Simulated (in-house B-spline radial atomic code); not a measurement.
# Hg⁷⁺: ionisation energy by several methods

How far do functionals differ on the ionisation energy of Hg⁷⁺? Each run solves Hg⁷⁺ and then the next ion ([Xe] 4f14 5d4).

The numbers are computed with in-house B-spline radial atomic code version 1 (non-relativistic, several functionals, spin-polarised, exact exchange averaged over the configuration; spherical all-electron atom at the radial basis limit), except any that are marked as measured or tabulated.

### Step 1. What is computed

```
element       : mercury (Z = 80)
charge        : +7
electrons     : 73
configuration : [Xe] 4f14 5d5
nucleus       : point
```

Outer shells as boxes (Hund's rule):

[Xe] 4f14 5d5
```
[Xe] core
4f [↑↓][↑↓][↑↓][↑↓][↑↓][↑↓][↑↓]
5d [↑ ][↑ ][↑ ][↑ ][↑ ]
```

Where spins are not typed, each open shell is filled with up spins first.

### Step 2. BHandHLYP, a global hybrid

Settings of the run:

```ini
Z = 80
electrons = 73.0
configuration = [Xe] 4f14 5d5
hamiltonian = nr
method = bhandhlyp
spin_polarised = True
exact_exchange = averaged over the configuration
```

Command:

```bash
python run_scf.py task.json out
```

task.json lists these runs, among others, and the program works through them in turn.

Main fields of the result record, rounded:

```text
{
  "status": "converged",
  "scf [iteration, energy, orbital gradient]": [
    [1, -18389.1048593, 1.06],
    [2, -18395.566442, 0.543],
    [3, -18400.3979806, 0.0739],
    [4, -18400.4667694, 0.0251],
    [5, -18400.4732229, 0.00576],
    [6, -18400.4735253, 0.00158],
    [7, -18400.4735601, 0.000124],
    [8, -18400.4735602, 2.5e-05],
    [9, -18400.4735602, 8.84e-07],
    [10, -18400.4735602, 8.08e-08]
  ],
  "energy [hartree]": {"total": -18400.4735602, "kinetic": 18396.897704, "nuclear": -43531.4362158, "coulomb": 7080.14379469, "exact_exchange": -170.977320938, "xc": -175.101522138},
  "orbitals [hartree, bohr; first row names the columns]": [
    ["name", "occ", "eps", "<r>", "<r^2>", "<1/r>", "r_max", "density_at_nucleus", "spin_orbit_zeta"],
    ["1s up", 1.0, -2771.9389, 0.018922, 0.00047843, 79.448, 0.012559, 160770.0, "-"],
    ["1s down", 1.0, -2771.9385, 0.018922, 0.00047843, 79.449, 0.012559, 160770.0, "-"],
    ["2s up", 1.0, -470.18606, 0.079636, 0.0074319, 18.721, 0.068211, 17825.0, "-"],
    ["2s down", 1.0, -470.15143, 0.079636, 0.0074318, 18.722, 0.06821, 17825.0, "-"],
    ["2p up", 3.0, -452.13583, 0.06732, 0.0054862, 18.744, 0.052924, "-", 37.585],
    ["2p down", 3.0, -452.10405, 0.067318, 0.005486, 18.744, 0.052922, "-", 37.588],
    ["3s up", 1.0, -114.89128, 0.20062, 0.045851, 7.2714, 0.18613, 4007.5, "-"],
    ["3s down", 1.0, -114.87628, 0.20059, 0.045838, 7.2724, 0.18613, 4008.6, "-"],
    ["3p up", 3.0, -106.34492, 0.19116, 0.04223, 7.2206, 0.1751, "-", 8.2046],
    ["3p down", 3.0, -106.33008, 0.19113, 0.042219, 7.2214, 0.17509, "-", 8.206],
    ["3d up", 5.0, -90.507458, 0.16693, 0.032521, 7.1469, 0.13754, "-", 1.3216],
    ["3d down", 5.0, -90.479906, 0.16694, 0.032527, 7.1461, 0.13756, "-", 1.3211],
    ["4s up", 1.0, -28.388885, 0.44005, 0.218, 3.1893, 0.41414, 999.2, "-"],
    ["4s down", 1.0, -28.358471, 0.44002, 0.21791, 3.1882, 0.41425, 997.92, "-"],
    ["4p up", 3.0, -24.652704, 0.44381, 0.22338, 3.1011, 0.41329, "-", 1.9467],
    ["4p down", 3.0, -24.618026, 0.44375, 0.22323, 3.0999, 0.41343, "-", 1.9437],
    ["4d up", 5.0, -17.794343, 0.4505, 0.2339, 2.9201, 0.40553, "-", 0.27597],
    ["4d down", 5.0, -17.742729, 0.45068, 0.23398, 2.9176, 0.40593, "-", 0.27524],
    ["5s up", 1.0, -7.6917276, 0.97884, 1.0678, 1.3507, 0.90914, 201.78, "-"],
    ["5s down", 1.0, -7.4289555, 0.97425, 1.059, 1.3609, 0.90397, 206.0, "-"],
    ["5p up", 3.0, -6.4015825, 1.0408, 1.2119, 1.2593, 0.95535, "-", 0.35673],
    ["5p down", 3.0, -6.0878396, 1.0387, 1.2091, 1.2655, 0.9502, "-", 0.36224],
    ["4f up", 7.0, -8.5247761, 0.46908, 0.26321, 2.586, 0.36179, "-", 0.046412],
    ["4f down", 7.0, -8.4858608, 0.46681, 0.25996, 2.5934, 0.36172, "-", 0.046671],
    ["5d up", 5.0, -4.2314242, 1.217, 1.6718, 1.0586, 1.084, "-", 0.038635]
  ],
  "sum_r [bohr^k]": {"-1": 544.143, "1": 32.69484, "2": 26.245},
  "density_at_nucleus [bohr^-3]": 367603.6,
  "spin_density_at_nucleus [bohr^-3]": -4.93418,
  "mass_velocity [hartree]": -3482.045,
  "darwin [hartree]": 2459.916,
  "radius_at_0.001 [bohr]": 2.654,
  "radius_enclosing_fraction [bohr]": {"0.5": 0.3443, "0.9": 1.035, "0.99": 1.759},
  "slater [hartree]": {
    "F0(5p up,5p up)": 0.8631,
    "F2(5p up,5p up)": 0.47166,
    "F0(5p up,5p down)": 0.86401,
    "F2(5p up,5p down)": 0.47135,
    "F0(5p up,5d up)": 0.79247,
    "F2(5p up,5d up)": 0.42058,
    "G1(5p up,5d up)": 0.52685,
    "G3(5p up,5d up)": 0.33231,
    "F0(5p down,5p down)": 0.86493,
    "F2(5p down,5p down)": 0.47106,
    "F0(5p down,5d up)": 0.79304,
    "F2(5p down,5d up)": 0.4198,
    "F0(5d up,5d up)": 0.73896,
    "F2(5d up,5d up)": 0.39773,
    "F4(5d up,5d up)": 0.27019
  },
  "ionisation_energy [hartree]": 4.38061667
}
```

Run time: 0.74 s. Hardware: 1 thread, shared host.

The run also solves the next ion with the same method; the record keeps the difference, ionisation_energy. radius_at_0.001 is where the density falls to 0.001 electrons per bohr³.

Radial density 4πr²n(r) and radial functions P(r) = rR(r):

```csv
r (bohr),4πr²n,5p down,5d up
0.00162,9.355,0.0028,0.0000
0.00244,18.62,0.0061,0.0001
0.00370,35.01,0.0134,0.0002
0.00560,59.31,0.0284,0.0008
0.00848,86.52,0.0578,0.0025
0.0128,102.5,0.1101,0.0076
0.0194,98.11,0.1907,0.0221
0.0294,98.05,0.2788,0.0594
0.0445,131.0,0.2952,0.1394
0.0674,140.2,0.1110,0.2667
0.102,118.9,-0.2670,0.3610
0.154,135.3,-0.4132,0.2194
0.234,86.47,0.1360,-0.2466
0.354,90.41,0.6410,-0.5345
0.536,57.09,-0.0541,-0.0389
0.811,22.55,-1.0704,0.8119
1.23,12.65,-0.9524,1.0068
1.86,1.880,-0.2992,0.4985
2.81,0.04654,-0.0287,0.0911
4.26,7.492e-05,-0.0005,0.0038
```

Clear maxima of the radial density (full grid of the record): 0.013, 0.055, 0.15, 0.35 bohr.

### Step 3. PBE0, a global hybrid

The settings differ from step 2 so:

```diff
@@ -4,3 +4,3 @@
 hamiltonian = nr
-method = bhandhlyp
+method = pbe0
 spin_polarised = True
```

From the record:

```text
{
  "status": "converged",
  "iterations": 10,
  "energy [hartree]": {"total": -18400.0152934, "kinetic": 18395.8452612, "nuclear": -43530.0937678, "coulomb": 7079.82544499, "exact_exchange": -85.4782943018, "xc": -260.11393757},
  "orbitals [hartree, bohr; first row names the columns]": [
    ["name", "occ", "eps", "<r>"],
    ["1s up", 1.0, -2766.3559, 0.018923],
    ["1s down", 1.0, -2766.3557, 0.018923],
    ["2s up", 1.0, -467.84795, 0.079649],
    ["2s down", 1.0, -467.81901, 0.079648],
    ["2p up", 3.0, -450.03102, 0.067312],
    ["2p down", 3.0, -450.00634, 0.067311],
    ["3s up", 1.0, -113.75892, 0.20071],
    ["3s down", 1.0, -113.74679, 0.20069],
    ["3p up", 3.0, -105.33095, 0.19119],
    ["3p down", 3.0, -105.31884, 0.19117],
    ["3d up", 5.0, -89.66565, 0.1669],
    ["3d down", 5.0, -89.644065, 0.16691],
    ["4s up", 1.0, -27.808737, 0.44047],
    ["4s down", 1.0, -27.785217, 0.44042],
    ["4p up", 3.0, -24.137007, 0.44415],
    ["4p down", 3.0, -24.110646, 0.44406],
    ["4d up", 5.0, -17.388494, 0.4508],
    ["4d down", 5.0, -17.351446, 0.45074],
    ["5s up", 1.0, -7.4828973, 0.97746],
    ["5s down", 1.0, -7.2669495, 0.97224],
    ["5p up", 3.0, -6.2341541, 1.0398],
    ["5p down", 3.0, -5.9871058, 1.0359],
    ["4f up", 7.0, -8.2878074, 0.46952],
    ["4f down", 7.0, -8.2534444, 0.46744],
    ["5d up", 5.0, -4.1477785, 1.2167]
  ],
  "sum_r [bohr^k]": {"-1": 544.1262, "1": 32.69084, "2": 26.22688},
  "ionisation_energy [hartree]": 4.38397953
}
```

Wall time 1 s (1 thread, shared host).

### Step 4. HSE06, a range-separated hybrid

The settings differ from step 3 so:

```diff
@@ -4,3 +4,3 @@
 hamiltonian = nr
-method = pbe0
+method = hse06
 spin_polarised = True
```

From the record:

```text
{
  "status": "converged",
  "iterations": 10,
  "energy [hartree]": {"total": -18399.6243738, "kinetic": 18395.4590541, "nuclear": -43529.3582269, "coulomb": 7079.46929817, "exact_exchange": -84.3460027944, "xc": -260.848496387},
  "orbitals [hartree, bohr; first row names the columns]": [
    ["name", "occ", "eps", "<r>"],
    ["1s up", 1.0, -2766.3369, 0.018922],
    ["1s down", 1.0, -2766.3369, 0.018922],
    ["2s up", 1.0, -467.82404, 0.079647],
    ["2s down", 1.0, -467.79485, 0.079646],
    ["2p up", 3.0, -449.98005, 0.067314],
    ["2p down", 3.0, -449.95544, 0.067313],
    ["3s up", 1.0, -113.74191, 0.2007],
    ["3s down", 1.0, -113.73012, 0.20068],
    ["3p up", 3.0, -105.30691, 0.19119],
    ["3p down", 3.0, -105.29507, 0.19117],
    ["3d up", 5.0, -89.640656, 0.16691],
    ["3d down", 5.0, -89.618965, 0.16692],
    ["4s up", 1.0, -27.797712, 0.44039],
    ["4s down", 1.0, -27.775174, 0.44037],
    ["4p up", 3.0, -24.122641, 0.44409],
    ["4p down", 3.0, -24.09727, 0.44403],
    ["4d up", 5.0, -17.371232, 0.45076],
    ["4d down", 5.0, -17.335118, 0.45073],
    ["5s up", 1.0, -7.4654161, 0.9777],
    ["5s down", 1.0, -7.246234, 0.97259],
    ["5p up", 3.0, -6.2166776, 1.04],
    ["5p down", 3.0, -5.9667374, 1.0365],
    ["4f up", 7.0, -8.2684854, 0.4695],
    ["4f down", 7.0, -8.2348947, 0.46742],
    ["5d up", 5.0, -4.1311212, 1.2172]
  ],
  "sum_r [bohr^k]": {"-1": 544.117, "1": 32.69523, "2": 26.2381},
  "ionisation_energy [hartree]": 4.38248068
}
```

Run time: 2.1 s. Hardware: 1 thread, shared host.

### Step 5. B3LYP, a global hybrid

The settings differ from step 4 so:

```diff
@@ -4,3 +4,3 @@
 hamiltonian = nr
-method = hse06
+method = b3lyp
 spin_polarised = True
```

From the record:

```text
{
  "status": "converged",
  "iterations": 10,
  "energy [hartree]": {"total": -18400.5055812, "kinetic": 18396.200869, "nuclear": -43530.0170916, "coulomb": 7079.37346473, "exact_exchange": -68.3770344723, "xc": -277.685788892},
  "orbitals [hartree, bohr; first row names the columns]": [
    ["name", "occ", "eps", "<r>"],
    ["1s up", 1.0, -2765.3105, 0.018923],
    ["1s down", 1.0, -2765.3101, 0.018923],
    ["2s up", 1.0, -467.40242, 0.079652],
    ["2s down", 1.0, -467.37467, 0.079652],
    ["2p up", 3.0, -449.66211, 0.067307],
    ["2p down", 3.0, -449.63867, 0.067306],
    ["3s up", 1.0, -113.5315, 0.20075],
    ["3s down", 1.0, -113.5195, 0.20073],
    ["3p up", 3.0, -105.13485, 0.1912],
    ["3p down", 3.0, -105.12287, 0.19119],
    ["3d up", 5.0, -89.506129, 0.16689],
    ["3d down", 5.0, -89.485601, 0.1669],
    ["4s up", 1.0, -27.677032, 0.44067],
    ["4s down", 1.0, -27.653768, 0.44062],
    ["4p up", 3.0, -24.022478, 0.44431],
    ["4p down", 3.0, -23.99671, 0.44422],
    ["4d up", 5.0, -17.300558, 0.45093],
    ["4d down", 5.0, -17.265577, 0.45083],
    ["5s up", 1.0, -7.4315501, 0.97645],
    ["5s down", 1.0, -7.2373972, 0.97249],
    ["5p up", 3.0, -6.1901501, 1.0391],
    ["5p down", 3.0, -5.9716243, 1.0368],
    ["4f up", 7.0, -8.2369844, 0.46962],
    ["4f down", 7.0, -8.2032721, 0.46771],
    ["5d up", 5.0, -4.1204929, 1.2182]
  ],
  "sum_r [bohr^k]": {"-1": 544.1252, "1": 32.70345, "2": 26.26477},
  "ionisation_energy [hartree]": 4.37510463
}
```

Run time: 0.71 s. Hardware: 1 thread, shared host.

### Step 6. CAM-B3LYP, a range-separated hybrid

The settings differ from step 5 so:

```diff
@@ -4,3 +4,3 @@
 hamiltonian = nr
-method = b3lyp
+method = camb3lyp
 spin_polarised = True
```

From the record:

```text
{
  "status": "converged",
  "iterations": 10,
  "energy [hartree]": {"total": -18400.9811404, "kinetic": 18397.093856, "nuclear": -43530.8727746, "coulomb": 7079.33878956, "exact_exchange": -71.1443730536, "xc": -275.396638277},
  "orbitals [hartree, bohr; first row names the columns]": [
    ["name", "occ", "eps", "<r>"],
    ["1s up", 1.0, -2765.3458, 0.018922],
    ["1s down", 1.0, -2765.3456, 0.018922],
    ["2s up", 1.0, -467.41747, 0.07965],
    ["2s down", 1.0, -467.38983, 0.079649],
    ["2p up", 3.0, -449.67776, 0.067306],
    ["2p down", 3.0, -449.65457, 0.067304],
    ["3s up", 1.0, -113.57559, 0.20075],
    ["3s down", 1.0, -113.56385, 0.20073],
    ["3p up", 3.0, -105.18113, 0.1912],
    ["3p down", 3.0, -105.16938, 0.19118],
    ["3d up", 5.0, -89.55778, 0.16689],
    ["3d down", 5.0, -89.5375, 0.1669],
    ["4s up", 1.0, -27.739187, 0.44067],
    ["4s down", 1.0, -27.715992, 0.44062],
    ["4p up", 3.0, -24.086263, 0.44432],
    ["4p down", 3.0, -24.06057, 0.44422],
    ["4d up", 5.0, -17.367848, 0.45095],
    ["4d down", 5.0, -17.333155, 0.45085],
    ["5s up", 1.0, -7.5077129, 0.97664],
    ["5s down", 1.0, -7.3150822, 0.97285],
    ["5p up", 3.0, -6.2670997, 1.0395],
    ["5p down", 3.0, -6.0441797, 1.0369],
    ["4f up", 7.0, -8.3090436, 0.46966],
    ["4f down", 7.0, -8.2750868, 0.4677],
    ["5d up", 5.0, -4.1914735, 1.2182]
  ],
  "sum_r [bohr^k]": {"-1": 544.1359, "1": 32.70584, "2": 26.27245},
  "ionisation_energy [hartree]": 4.37295946
}
```

Run time: 2.6 s. Hardware: 1 thread, shared host.

### Step 7. All methods side by side

| method | rung | total energy (hartree) | ΔSCF (eV) | −ε highest (eV) | ΔSCF less tabulated (eV) |
| --- | --- | --- | --- | --- | --- |
| BHandHLYP | global hybrid | -18400.4736 | 119.20 | 115.14 (5d up) | +5.30 |
| PBE0 | global hybrid | -18400.0153 | 119.29 | 112.87 (5d up) | +5.39 |
| B3LYP | global hybrid | -18400.5056 | 119.05 | 112.12 (5d up) | +5.15 |
| HSE06 | range-separated hybrid | -18399.6244 | 119.25 | 112.41 (5d up) | +5.35 |
| CAM-B3LYP | range-separated hybrid | -18400.9811 | 118.99 | 114.06 (5d up) | +5.09 |

**Reading.** Against the tabulated ionisation energy, 113.9 ± 2.1 eV (tabulated theoretical; NIST Atomic Spectra Database), the best here is CAM-B3LYP (+5.09 eV) and the worst PBE0 (+5.39 eV, or 4.7 %). All methods miss on the same side by much the same amount, which points to something that they share. These runs lack relativity altogether, which can outweigh the gaps between the methods, so the nearest may be so by luck. These runs leave out relativity, which matters at this nuclear charge. Open shells are averaged (over orientations, and over spins where the run is restricted), while tables refer to the lowest levels.

Cost against accuracy (CPU time on one thread of a shared host; * marks runs that also wrote radial tables):

| method | CPU time | miss (eV) |
| --- | --- | --- |
| B3LYP | 0.71 s | +5.15 |
| BHandHLYP* | 0.74 s | +5.30 |
| PBE0* | 1 s | +5.39 |
| HSE06 | 2.1 s | +5.35 |
| CAM-B3LYP | 2.6 s | +5.09 |
